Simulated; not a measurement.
**HgSe: a two-dimensional strain map**

Aim: for HgSe, map the energy over biaxial and axial strain.

Method: DFT PBE+D3(BJ), scalar-relativistic, plane waves, PAW.

## Step 1: The starting structure

The structure is cubic, space group Fm-3m (No. 225). Conventional cell: a = 5.809 Å, b = 5.809 Å, c = 5.809 Å, α = 90.00°, β = 90.00°, γ = 90.00°. Around Hg (site symmetry m-3m) lie 6 Se at 2.90 Å. Around Se (site symmetry m-3m) lie 6 Hg at 2.90 Å.

As a file:

```xyz
2
Lattice="0.0000 2.9046 2.9046 2.9046 0.0000 2.9046 2.9046 2.9046 0.0000" Properties=species:S:1:pos:R:3 pbc="T T T"
Hg    0.0000    0.0000    0.0000
Se    2.9046    2.9046    2.9046
```

The structure comes from the Materials Project (structure only).

## Step 2: A first look at the start

Contents of input.yaml:

```yaml
crystal:
  lattice:
    - [0.0, 2.904612, 2.904612]
    - [2.904612, 0.0, 2.904612]
    - [2.904612, 2.904612, 0.0]
  atoms:
    - { symbol: Hg, position: [0.0, 0.0, 0.0] }
    - { symbol: Se, position: [0.5, 0.5, 0.5] }
basis:
  ecutwfc: 420
kpoints:
  mp_grid: { grid: [6, 6, 6] }
hamiltonian:
  xc: pbe
  dispersion: d3bj
scf:
  occupations: { method: gaussian, width: 0.1 }
output:
  forces: true
  stress: true
  eigenvalues: true
```

Launch:

```sh
$ dft run input.yaml --threads 1 --pin off --max-ram 1228MiB --backend cpu --events-out ev --progress --plain --runs-dir out
```

Standard output, shortened:

```text
Warning: RAYON_NUM_THREADS=1 ignored (pool sized by the plan → 1); use --threads N
[...]
Pseudopotentials: kind: paw
Pseudopotential: Hg, paw, valence charge 20, recommended cutoff 420 eV (normal), Hg.paw
Pseudopotential: Se, paw, valence charge 16, recommended cutoff 420 eV (normal), Se.paw
Functional definition: PBE
[...]
Crystal: 2 atoms, lattice volume = 49.011 Å³
Basis set: ecut = 420 eV, 941 PW (Γ), exchange–correlation on 60×60×60 points (8 copies of the dense FFT grid, shifted against one another)
Bands: 22, of which v1, the nominal top of the filled ones, is band 18 counted from 1 (17 counted from 0)
Symmetry: 48 space group operations
Space group: Fm-3m (ITA 225), of the structure as read, at distance tolerance 3.7e-5 Å
k-points: 16 of 216
[...]
SCF iter   1: F=—  HF=-19283.420234 eV  |F-HF|=—  |Δ(HF+E_count)|=         —  Δρ=4.20e-3  dr2=1.42e-2  ethr=1.77e-3  ⟨swp⟩=5.5  Hψ=1466  notcnv=0
[...]
SCF iter   6: F=-19283.416903 eV  HF=-19283.416903 eV  |F-HF|=4.74e-9  |Δ(HF+E_count)|=   9.14e-7  Δρ=1.15e-5  dr2=5.73e-8  ethr=2.78e-10  ⟨swp⟩=3.4  Hψ=1615  notcnv=0
[...]
SCF converged after 6 iterations
Free energy (F): -19283.416903 eV
[...]
E sigma→0 (E₀):  -19283.411144 eV
Entropy (-TS):   -0.011516 eV (-5.758 meV/atom)
Fermi energy:    10.663886 eV
[...]
--- Forces (eV/Å), atoms counted from 1 ---
  atom   1  Hg    -0.00000000    -0.00000000     0.00000000
  atom   2  Se     0.00000000     0.00000000     0.00000000
[...]
--- Stress (GPa, compression-positive) ---
       -3.273365       0.000000      -0.000000
        0.000000      -3.273365       0.000000
        0.000000      -0.000000      -3.273365
  P = ⅓ Tr σ = -3.2734 GPa (-32.734 kbar)
--- Band table (eV; the first three rows and the last of 16) ---
  k-point 0: bands = ["-103.5334", "-51.9893", "-51.9893", "-51.9893", "-36.7479", "-36.7479", "-36.7474", "-36.7474", "-36.7474", "-2.5848", "4.4411", "4.4411", "4.4653", "4.4653", "4.4653", "9.3165", "9.6935", "9.6935", "9.6935", "19.9035", "19.9035", "19.9035"]
[...]
```

Wall time 0.64 s (1 thread of an x86-64 CPU, shared host); peak memory 0.4 GiB.

The cell is taken as given, not relaxed at this level.

## Step 3: The undisturbed cell

Edit input.yaml of step 2 so:

```diff
@@ -11,3 +11,3 @@
 kpoints:
-  mp_grid: { grid: [6, 6, 6] }
+  mp_grid: { grid: [14, 14, 14] }
 hamiltonian:
@@ -16,3 +16,3 @@
 scf:
-  occupations: { method: gaussian, width: 0.1 }
+  occupations: { method: gaussian, width: 0.15 }
 output:
```

Launch:

```sh
$ dft run input.yaml --threads 1 --pin off --max-ram 1228MiB --backend cpu --events-out ev --progress --plain --runs-dir out
```

Standard output, shortened:

```text
Warning: RAYON_NUM_THREADS=1 ignored (pool sized by the plan → 1); use --threads N
[...]
[... 4 set-up lines as earlier in the session ...]
[...]
Crystal: 2 atoms, lattice volume = 49.011 Å³
Basis set: ecut = 420 eV, 941 PW (Γ), exchange–correlation on 60×60×60 points (8 copies of the dense FFT grid, shifted against one another)
Bands: 22, of which v1, the nominal top of the filled ones, is band 18 counted from 1 (17 counted from 0)
[... 2 set-up lines as earlier in the session ...]
k-points: 104 of 2744
[...]
SCF iter   1: F=—  HF=-19283.433014 eV  |F-HF|=—  |Δ(HF+E_count)|=         —  Δρ=1.02e-3  dr2=9.06e-4  ethr=1.77e-3  ⟨swp⟩=5.1  Hψ=9424  notcnv=0
[...]
SCF iter   6: F=-19283.433749 eV  HF=-19283.433749 eV  |F-HF|=6.37e-10  |Δ(HF+E_count)|=   3.21e-9  Δρ=8.64e-7  dr2=1.17e-10  ethr=1.34e-11  ⟨swp⟩=2.0  Hψ=6868  notcnv=0
[...]
SCF converged after 6 iterations
Free energy (F): -19283.433749 eV
[...]
E sigma→0 (E₀):  -19283.427441 eV
Entropy (-TS):   -0.012615 eV (-6.308 meV/atom)
Fermi energy:    10.705572 eV
[...]
--- Forces (eV/Å), atoms counted from 1 ---
  atom   1  Hg    -0.00000000     0.00000000    -0.00000000
  atom   2  Se     0.00000000    -0.00000000    -0.00000000
[...]
--- Stress (GPa, compression-positive) ---
       -3.012530       0.000000      -0.000000
        0.000000      -3.012530       0.000000
        0.000000      -0.000000      -3.012530
  P = ⅓ Tr σ = -3.0125 GPa (-30.125 kbar)
--- Band table (eV; the first three rows and the last of 104) ---
  k-point 0: bands = ["-103.5469", "-52.0091", "-52.0091", "-52.0091", "-36.6260", "-36.6260", "-36.6251", "-36.6251", "-36.6251", "-2.5284", "4.4153", "4.4153", "4.4351", "4.4351", "4.4351", "9.3231", "9.7463", "9.7463", "9.7463", "19.9113", "19.9113", "19.9113"]
[...]
```

Run time: 2.3 s. Hardware: 1 thread of an x86-64 CPU, shared host; peak memory 0.48 GiB.

The reference gives a free energy of -19283.4337 eV, pressure -3.01 GPa, largest force 0.000 eV/Å and gap on the mesh none (metal).

## Step 4: Next: a two-dimensional strain map

The cell is strained by p along both x and y and by q along z, with fractional coordinates fixed.

## Step 5: p = -0.030, q = -0.030

Edit input.yaml of step 3 so:

```diff
@@ -2,5 +2,5 @@
   lattice:
-    - [0.0, 2.904612, 2.904612]
-    - [2.904612, 0.0, 2.904612]
-    - [2.904612, 2.904612, 0.0]
+    - [0.0, 2.81747364, 2.81747364]
+    - [2.81747364, 0.0, 2.81747364]
+    - [2.81747364, 2.81747364, 0.0]
   atoms:
```

Launch:

```sh
$ dft run input.yaml --threads 1 --pin off --max-ram 1228MiB --backend cpu --events-out ev --progress --plain --runs-dir out
```

Standard output, shortened:

```text
Warning: RAYON_NUM_THREADS=1 ignored (pool sized by the plan → 1); use --threads N
[...]
[... 4 set-up lines as earlier in the session ...]
[...]
Crystal: 2 atoms, lattice volume = 44.731 Å³
Basis set: ecut = 420 eV, 893 PW (Γ), exchange–correlation on 54×54×54 points (8 copies of the dense FFT grid, shifted against one another)
Bands: 22, of which v1, the nominal top of the filled ones, is band 18 counted from 1 (17 counted from 0)
[... 1 set-up line as earlier in the session ...]
Space group: Fm-3m (ITA 225), of the structure as read, at distance tolerance 3.5e-5 Å
k-points: 104 of 2744
[...]
SCF iter   1: F=—  HF=-19283.442082 eV  |F-HF|=—  |Δ(HF+E_count)|=         —  Δρ=1.13e-3  dr2=9.38e-4  ethr=1.77e-3  ⟨swp⟩=5.1  Hψ=9450  notcnv=0
[...]
SCF iter   6: F=-19283.442808 eV  HF=-19283.442808 eV  |F-HF|=1.06e-10  |Δ(HF+E_count)|=   1.35e-9  Δρ=6.10e-7  dr2=6.79e-11  ethr=9.11e-12  ⟨swp⟩=1.3  Hψ=6893  notcnv=0
[...]
SCF converged after 6 iterations
Free energy (F): -19283.442808 eV
[...]
E sigma→0 (E₀):  -19283.437227 eV
Entropy (-TS):   -0.011162 eV (-5.581 meV/atom)
Fermi energy:    12.441357 eV
[...]
--- Forces (eV/Å), atoms counted from 1 ---
  atom   1  Hg    -0.00000000    -0.00000000    -0.00000000
  atom   2  Se     0.00000000    -0.00000000    -0.00000000
[...]
--- Stress (GPa, compression-positive) ---
        2.889916       0.000000      -0.000000
        0.000000       2.889916       0.000000
        0.000000       0.000000       2.889916
  P = ⅓ Tr σ = 2.8899 GPa (28.899 kbar)
--- Band table (eV; the first three rows and the last of 104) ---
  k-point 0: bands = ["-102.0954", "-50.5603", "-50.5603", "-50.5603", "-35.1023", "-35.1023", "-35.1004", "-35.1004", "-35.1004", "-1.4602", "5.7918", "5.7918", "5.8110", "5.8110", "5.8110", "11.2532", "11.2532", "11.2532", "11.3170", "21.7250", "21.7250", "21.7250"]
[...]
```

It took 2.2 s on 1 thread of an x86-64 CPU, shared host; peak memory 0.47 GiB.

## Step 6: p = -0.030, q = 0.000

Edit input.yaml of step 5 so:

```diff
@@ -2,4 +2,4 @@
   lattice:
-    - [0.0, 2.81747364, 2.81747364]
-    - [2.81747364, 0.0, 2.81747364]
+    - [0.0, 2.81747364, 2.904612]
+    - [2.81747364, 0.0, 2.904612]
     - [2.81747364, 2.81747364, 0.0]
```

Launch:

```sh
$ dft run input.yaml --threads 1 --pin off --max-ram 1228MiB --backend cpu --events-out ev --progress --plain --runs-dir out
```

Standard output, shortened:

```text
[...]
SCF converged after 6 iterations
Free energy (F): -19283.452721 eV
[...]
E sigma→0 (E₀):  -19283.446656 eV
Entropy (-TS):   -0.012130 eV (-6.065 meV/atom)
Fermi energy:    11.844816 eV
[...]
--- Forces (eV/Å), atoms counted from 1 ---
  atom   1  Hg     0.00000000     0.00000000     0.00000000
  atom   2  Se     0.00000000     0.00000000    -0.00000000
[...]
--- Stress (GPa, compression-positive) ---
        1.251192       0.000000       0.000000
        0.000000       1.251192       0.000000
        0.000000       0.000000      -0.326236
  P = ⅓ Tr σ = 0.7254 GPa (7.254 kbar)
--- Band table (eV; the first three rows and the last of 244) ---
  k-point 0: bands = ["-102.5980", "-51.0703", "-51.0703", "-51.0447", "-35.6402", "-35.6385", "-35.6156", "-35.6156", "-35.6094", "-1.8303", "5.2802", "5.2937", "5.3392", "5.3636", "5.3636", "10.6348", "10.6653", "10.6653", "10.8648", "21.0360", "21.1451", "21.1451"]
[...]
```

It took 5.2 s on 1 thread of an x86-64 CPU, shared host; peak memory 0.56 GiB.

## Step 7: Point p = -0.030, q = 0.030

Edit input.yaml of step 6 so:

```diff
@@ -2,4 +2,4 @@
   lattice:
-    - [0.0, 2.81747364, 2.904612]
-    - [2.81747364, 0.0, 2.904612]
+    - [0.0, 2.81747364, 2.99175036]
+    - [2.81747364, 0.0, 2.99175036]
     - [2.81747364, 2.81747364, 0.0]
```

Launch:

```sh
$ dft run input.yaml --threads 1 --pin off --max-ram 1228MiB --backend cpu --events-out ev --progress --plain --runs-dir out
```

Standard output, shortened:

```text
[...]
SCF converged after 6 iterations
Free energy (F): -19283.441028 eV
[...]
E sigma→0 (E₀):  -19283.435014 eV
Entropy (-TS):   -0.012030 eV (-6.015 meV/atom)
Fermi energy:    11.291878 eV
[...]
--- Forces (eV/Å), atoms counted from 1 ---
  atom   1  Hg     0.00000000    -0.00000000    -0.00000000
  atom   2  Se     0.00000000    -0.00000000    -0.00000000
[...]
--- Stress (GPa, compression-positive) ---
       -0.230343      -0.000000      -0.000000
       -0.000000      -0.230343      -0.000000
       -0.000000      -0.000000      -2.223350
  P = ⅓ Tr σ = -0.8947 GPa (-8.947 kbar)
--- Band table (eV; the first three rows and the last of 244) ---
  k-point 0: bands = ["-103.0832", "-51.5616", "-51.5616", "-51.5149", "-36.1461", "-36.1445", "-36.0979", "-36.0979", "-36.0835", "-2.1949", "4.7722", "4.8124", "4.9007", "4.9264", "4.9264", "10.0130", "10.1108", "10.1108", "10.4806", "20.1209", "20.3883", "20.6202"]
[...]
```

Run time: 5.5 s. Hardware: 1 thread of an x86-64 CPU, shared host; peak memory 0.57 GiB.

## Step 8: p = 0.000, q = -0.030

Edit input.yaml of step 7 so:

```diff
@@ -2,5 +2,5 @@
   lattice:
-    - [0.0, 2.81747364, 2.99175036]
-    - [2.81747364, 0.0, 2.99175036]
-    - [2.81747364, 2.81747364, 0.0]
+    - [0.0, 2.904612, 2.81747364]
+    - [2.904612, 0.0, 2.81747364]
+    - [2.904612, 2.904612, 0.0]
   atoms:
```

Launch:

```sh
$ dft run input.yaml --threads 1 --pin off --max-ram 1228MiB --backend cpu --events-out ev --progress --plain --runs-dir out
```

Standard output, shortened:

```text
[...]
SCF converged after 6 iterations
Free energy (F): -19283.449307 eV
[...]
E sigma→0 (E₀):  -19283.443119 eV
Entropy (-TS):   -0.012376 eV (-6.188 meV/atom)
Fermi energy:    11.265080 eV
[...]
--- Forces (eV/Å), atoms counted from 1 ---
  atom   1  Hg     0.00000000     0.00000000     0.00000000
  atom   2  Se     0.00000000    -0.00000000     0.00000000
[...]
--- Stress (GPa, compression-positive) ---
       -1.777635       0.000000       0.000000
        0.000000      -1.777635       0.000000
        0.000000       0.000000      -0.151840
  P = ⅓ Tr σ = -1.2357 GPa (-12.357 kbar)
--- Band table (eV; the first three rows and the last of 244) ---
  k-point 0: bands = ["-103.0815", "-51.5605", "-51.5363", "-51.5363", "-36.1465", "-36.1381", "-36.1381", "-36.1183", "-36.1172", "-2.1861", "4.8376", "4.8520", "4.8520", "4.8782", "4.9282", "9.9702", "10.0907", "10.2997", "10.2997", "20.4694", "20.4694", "20.5741"]
[...]
```

It took 5.3 s on 1 thread of an x86-64 CPU, shared host; peak memory 0.56 GiB.

## Step 9: At p = 0.000, q = 0.030

Edit input.yaml of step 8 so:

```diff
@@ -2,4 +2,4 @@
   lattice:
-    - [0.0, 2.904612, 2.81747364]
-    - [2.904612, 0.0, 2.81747364]
+    - [0.0, 2.904612, 2.99175036]
+    - [2.904612, 0.0, 2.99175036]
     - [2.904612, 2.904612, 0.0]
```

Launch:

```sh
$ dft run input.yaml --threads 1 --pin off --max-ram 1228MiB --backend cpu --events-out ev --progress --plain --runs-dir out
```

Standard output, shortened:

```text
Warning: RAYON_NUM_THREADS=1 ignored (pool sized by the plan → 1); use --threads N
[...]
[... 4 set-up lines as earlier in the session ...]
[...]
Crystal: 2 atoms, lattice volume = 50.481 Å³
Basis set: ecut = 420 eV, 949 PW (Γ), exchange–correlation on 60×60×60 points (8 copies of the dense FFT grid, shifted against one another)
Bands: 22, of which v1, the nominal top of the filled ones, is band 18 counted from 1 (17 counted from 0)
Symmetry: 16 space group operations
Space group: I4/mmm (ITA 139), of the structure as read, at distance tolerance 3.7e-5 Å
k-points: 244 of 2744
[...]
SCF iter   1: F=—  HF=-19283.396942 eV  |F-HF|=—  |Δ(HF+E_count)|=         —  Δρ=9.57e-4  dr2=7.89e-4  ethr=1.77e-3  ⟨swp⟩=5.2  Hψ=22128  notcnv=0
[...]
SCF iter   6: F=-19283.397714 eV  HF=-19283.397714 eV  |F-HF|=8.04e-10  |Δ(HF+E_count)|=   1.16e-8  Δρ=9.70e-7  dr2=1.87e-10  ethr=5.85e-12  ⟨swp⟩=1.6  Hψ=15979  notcnv=0
[...]
SCF converged after 6 iterations
Free energy (F): -19283.397714 eV
[...]
E sigma→0 (E₀):  -19283.390942 eV
Entropy (-TS):   -0.013544 eV (-6.772 meV/atom)
Fermi energy:    10.182828 eV
[...]
--- Forces (eV/Å), atoms counted from 1 ---
  atom   1  Hg    -0.00000000     0.00000000     0.00000000
  atom   2  Se     0.00000000     0.00000000    -0.00000000
[...]
--- Stress (GPa, compression-positive) ---
       -4.100874       0.000000       0.000000
        0.000000      -4.100874       0.000000
        0.000000       0.000000      -4.665773
  P = ⅓ Tr σ = -4.2892 GPa (-42.892 kbar)
--- Band table (eV; the first three rows and the last of 244) ---
  k-point 0: bands = ["-103.9962", "-52.4646", "-52.4646", "-52.4445", "-37.1037", "-37.1029", "-37.0808", "-37.0808", "-37.0740", "-2.8670", "3.9629", "3.9680", "4.0060", "4.0276", "4.0276", "8.7348", "9.2236", "9.2236", "9.4072", "19.2291", "19.2887", "19.4064"]
[...]
```

Run time: 5.2 s. Hardware: 1 thread of an x86-64 CPU, shared host; peak memory 0.57 GiB.

## Step 10: p = 0.030, q = -0.030

Edit input.yaml of step 9 so:

```diff
@@ -2,5 +2,5 @@
   lattice:
-    - [0.0, 2.904612, 2.99175036]
-    - [2.904612, 0.0, 2.99175036]
-    - [2.904612, 2.904612, 0.0]
+    - [0.0, 2.99175036, 2.81747364]
+    - [2.99175036, 0.0, 2.81747364]
+    - [2.99175036, 2.99175036, 0.0]
   atoms:
```

Launch:

```sh
$ dft run input.yaml --threads 1 --pin off --max-ram 1228MiB --backend cpu --events-out ev --progress --plain --runs-dir out
```

Standard output, shortened:

```text
[...]
SCF converged after 6 iterations
Free energy (F): -19283.388581 eV
[...]
E sigma→0 (E₀):  -19283.382042 eV
Entropy (-TS):   -0.013079 eV (-6.539 meV/atom)
Fermi energy:    10.201938 eV
[...]
--- Forces (eV/Å), atoms counted from 1 ---
  atom   1  Hg     0.00000000     0.00000000     0.00000000
  atom   2  Se    -0.00000000    -0.00000000    -0.00000000
[...]
--- Stress (GPa, compression-positive) ---
       -4.689006       0.000000      -0.000000
        0.000000      -4.689006      -0.000000
       -0.000000      -0.000000      -2.493299
  P = ⅓ Tr σ = -3.9571 GPa (-39.571 kbar)
--- Band table (eV; the first three rows and the last of 244) ---
  k-point 0: bands = ["-103.9973", "-52.4869", "-52.4452", "-52.4452", "-37.0967", "-37.0824", "-37.0824", "-37.0436", "-37.0431", "-2.8755", "3.9516", "3.9609", "3.9609", "4.0209", "4.0895", "8.7766", "9.0196", "9.4255", "9.4255", "19.2357", "19.2357", "19.3335"]
[...]
```

It took 5.1 s on 1 thread of an x86-64 CPU, shared host; peak memory 0.57 GiB.

## Step 11: Point p = 0.030, q = 0.000

Edit input.yaml of step 10 so:

```diff
@@ -2,4 +2,4 @@
   lattice:
-    - [0.0, 2.99175036, 2.81747364]
-    - [2.99175036, 0.0, 2.81747364]
+    - [0.0, 2.99175036, 2.904612]
+    - [2.99175036, 0.0, 2.904612]
     - [2.99175036, 2.99175036, 0.0]
```

Launch:

```sh
$ dft run input.yaml --threads 1 --pin off --max-ram 1228MiB --backend cpu --events-out ev --progress --plain --runs-dir out
```

Standard output, shortened:

```text
[...]
SCF converged after 6 iterations
Free energy (F): -19283.350929 eV
[...]
E sigma→0 (E₀):  -19283.343891 eV
Entropy (-TS):   -0.014075 eV (-7.038 meV/atom)
Fermi energy:    9.674189 eV
[...]
--- Forces (eV/Å), atoms counted from 1 ---
  atom   1  Hg    -0.00000000    -0.00000000     0.00000000
  atom   2  Se     0.00000000     0.00000000    -0.00000000
[...]
--- Stress (GPa, compression-positive) ---
       -5.636473       0.000000       0.000000
        0.000000      -5.636473       0.000000
        0.000000       0.000000      -5.024100
  P = ⅓ Tr σ = -5.4323 GPa (-54.323 kbar)
--- Band table (eV; the first three rows and the last of 244) ---
  k-point 0: bands = ["-104.4287", "-52.9026", "-52.8837", "-52.8837", "-37.5536", "-37.5461", "-37.5461", "-37.5262", "-37.5259", "-3.1940", "3.5569", "3.5725", "3.5725", "3.5905", "3.6316", "8.1625", "8.7120", "8.9036", "8.9036", "18.7952", "18.7952", "18.8180"]
[...]
```

Run time: 5.2 s. Hardware: 1 thread of an x86-64 CPU, shared host; peak memory 0.58 GiB.

## Step 12: Point p = 0.030, q = 0.030

Edit input.yaml of step 11 so:

```diff
@@ -2,4 +2,4 @@
   lattice:
-    - [0.0, 2.99175036, 2.904612]
-    - [2.99175036, 0.0, 2.904612]
+    - [0.0, 2.99175036, 2.99175036]
+    - [2.99175036, 0.0, 2.99175036]
     - [2.99175036, 2.99175036, 0.0]
```

Launch:

```sh
$ dft run input.yaml --threads 1 --pin off --max-ram 1228MiB --backend cpu --events-out ev --progress --plain --runs-dir out
```

Standard output, shortened:

```text
[...]
SCF converged after 6 iterations
Free energy (F): -19283.294298 eV
[...]
E sigma→0 (E₀):  -19283.286967 eV
Entropy (-TS):   -0.014662 eV (-7.331 meV/atom)
Fermi energy:    9.181422 eV
[...]
--- Forces (eV/Å), atoms counted from 1 ---
  atom   1  Hg    -0.00000000     0.00000000    -0.00000000
  atom   2  Se     0.00000000    -0.00000000     0.00000000
[...]
--- Stress (GPa, compression-positive) ---
       -6.455551      -0.000000       0.000000
       -0.000000      -6.455551       0.000000
        0.000000      -0.000000      -6.455551
  P = ⅓ Tr σ = -6.4556 GPa (-64.556 kbar)
--- Band table (eV; the first three rows and the last of 104) ---
  k-point 0: bands = ["-104.8451", "-53.3062", "-53.3062", "-53.3062", "-37.9797", "-37.9797", "-37.9794", "-37.9794", "-37.9794", "-3.5102", "3.1745", "3.1745", "3.1927", "3.1927", "3.1927", "7.6058", "8.4101", "8.4101", "8.4101", "18.3084", "18.3084", "18.3084"]
[...]
```

Run time: 2.4 s. Hardware: 1 thread of an x86-64 CPU, shared host; peak memory 0.49 GiB.

## Step 13: At p = -0.030, q = -0.015

Edit input.yaml of step 12 so:

```diff
@@ -2,5 +2,5 @@
   lattice:
-    - [0.0, 2.99175036, 2.99175036]
-    - [2.99175036, 0.0, 2.99175036]
-    - [2.99175036, 2.99175036, 0.0]
+    - [0.0, 2.81747364, 2.86104282]
+    - [2.81747364, 0.0, 2.86104282]
+    - [2.81747364, 2.81747364, 0.0]
   atoms:
```

Launch:

```sh
$ dft run input.yaml --threads 1 --pin off --max-ram 1228MiB --backend cpu --events-out ev --progress --plain --runs-dir out
```

Standard output, shortened:

```text
[...]
SCF converged after 6 iterations
Free energy (F): -19283.451228 eV
[...]
E sigma→0 (E₀):  -19283.445471 eV
Entropy (-TS):   -0.011516 eV (-5.758 meV/atom)
Fermi energy:    12.137599 eV
[...]
--- Forces (eV/Å), atoms counted from 1 ---
  atom   1  Hg    -0.00000000     0.00000000    -0.00000000
  atom   2  Se     0.00000000    -0.00000000    -0.00000000
[...]
--- Stress (GPa, compression-positive) ---
        2.052119       0.000000       0.000000
        0.000000       2.052119       0.000000
        0.000000       0.000000       1.079578
  P = ⅓ Tr σ = 1.7279 GPa (17.279 kbar)
--- Band table (eV; the first three rows and the last of 244) ---
  k-point 0: bands = ["-102.3490", "-50.8177", "-50.8177", "-50.8044", "-35.3754", "-35.3736", "-35.3624", "-35.3624", "-35.3602", "-1.6458", "5.5406", "5.5427", "5.5636", "5.5860", "5.5860", "10.9551", "10.9551", "10.9677", "11.0582", "21.3752", "21.4277", "21.4277"]
[...]
```

Wall time 5.1 s (1 thread of an x86-64 CPU, shared host); peak memory 0.56 GiB.

(Part 1 of 2 ends here.)
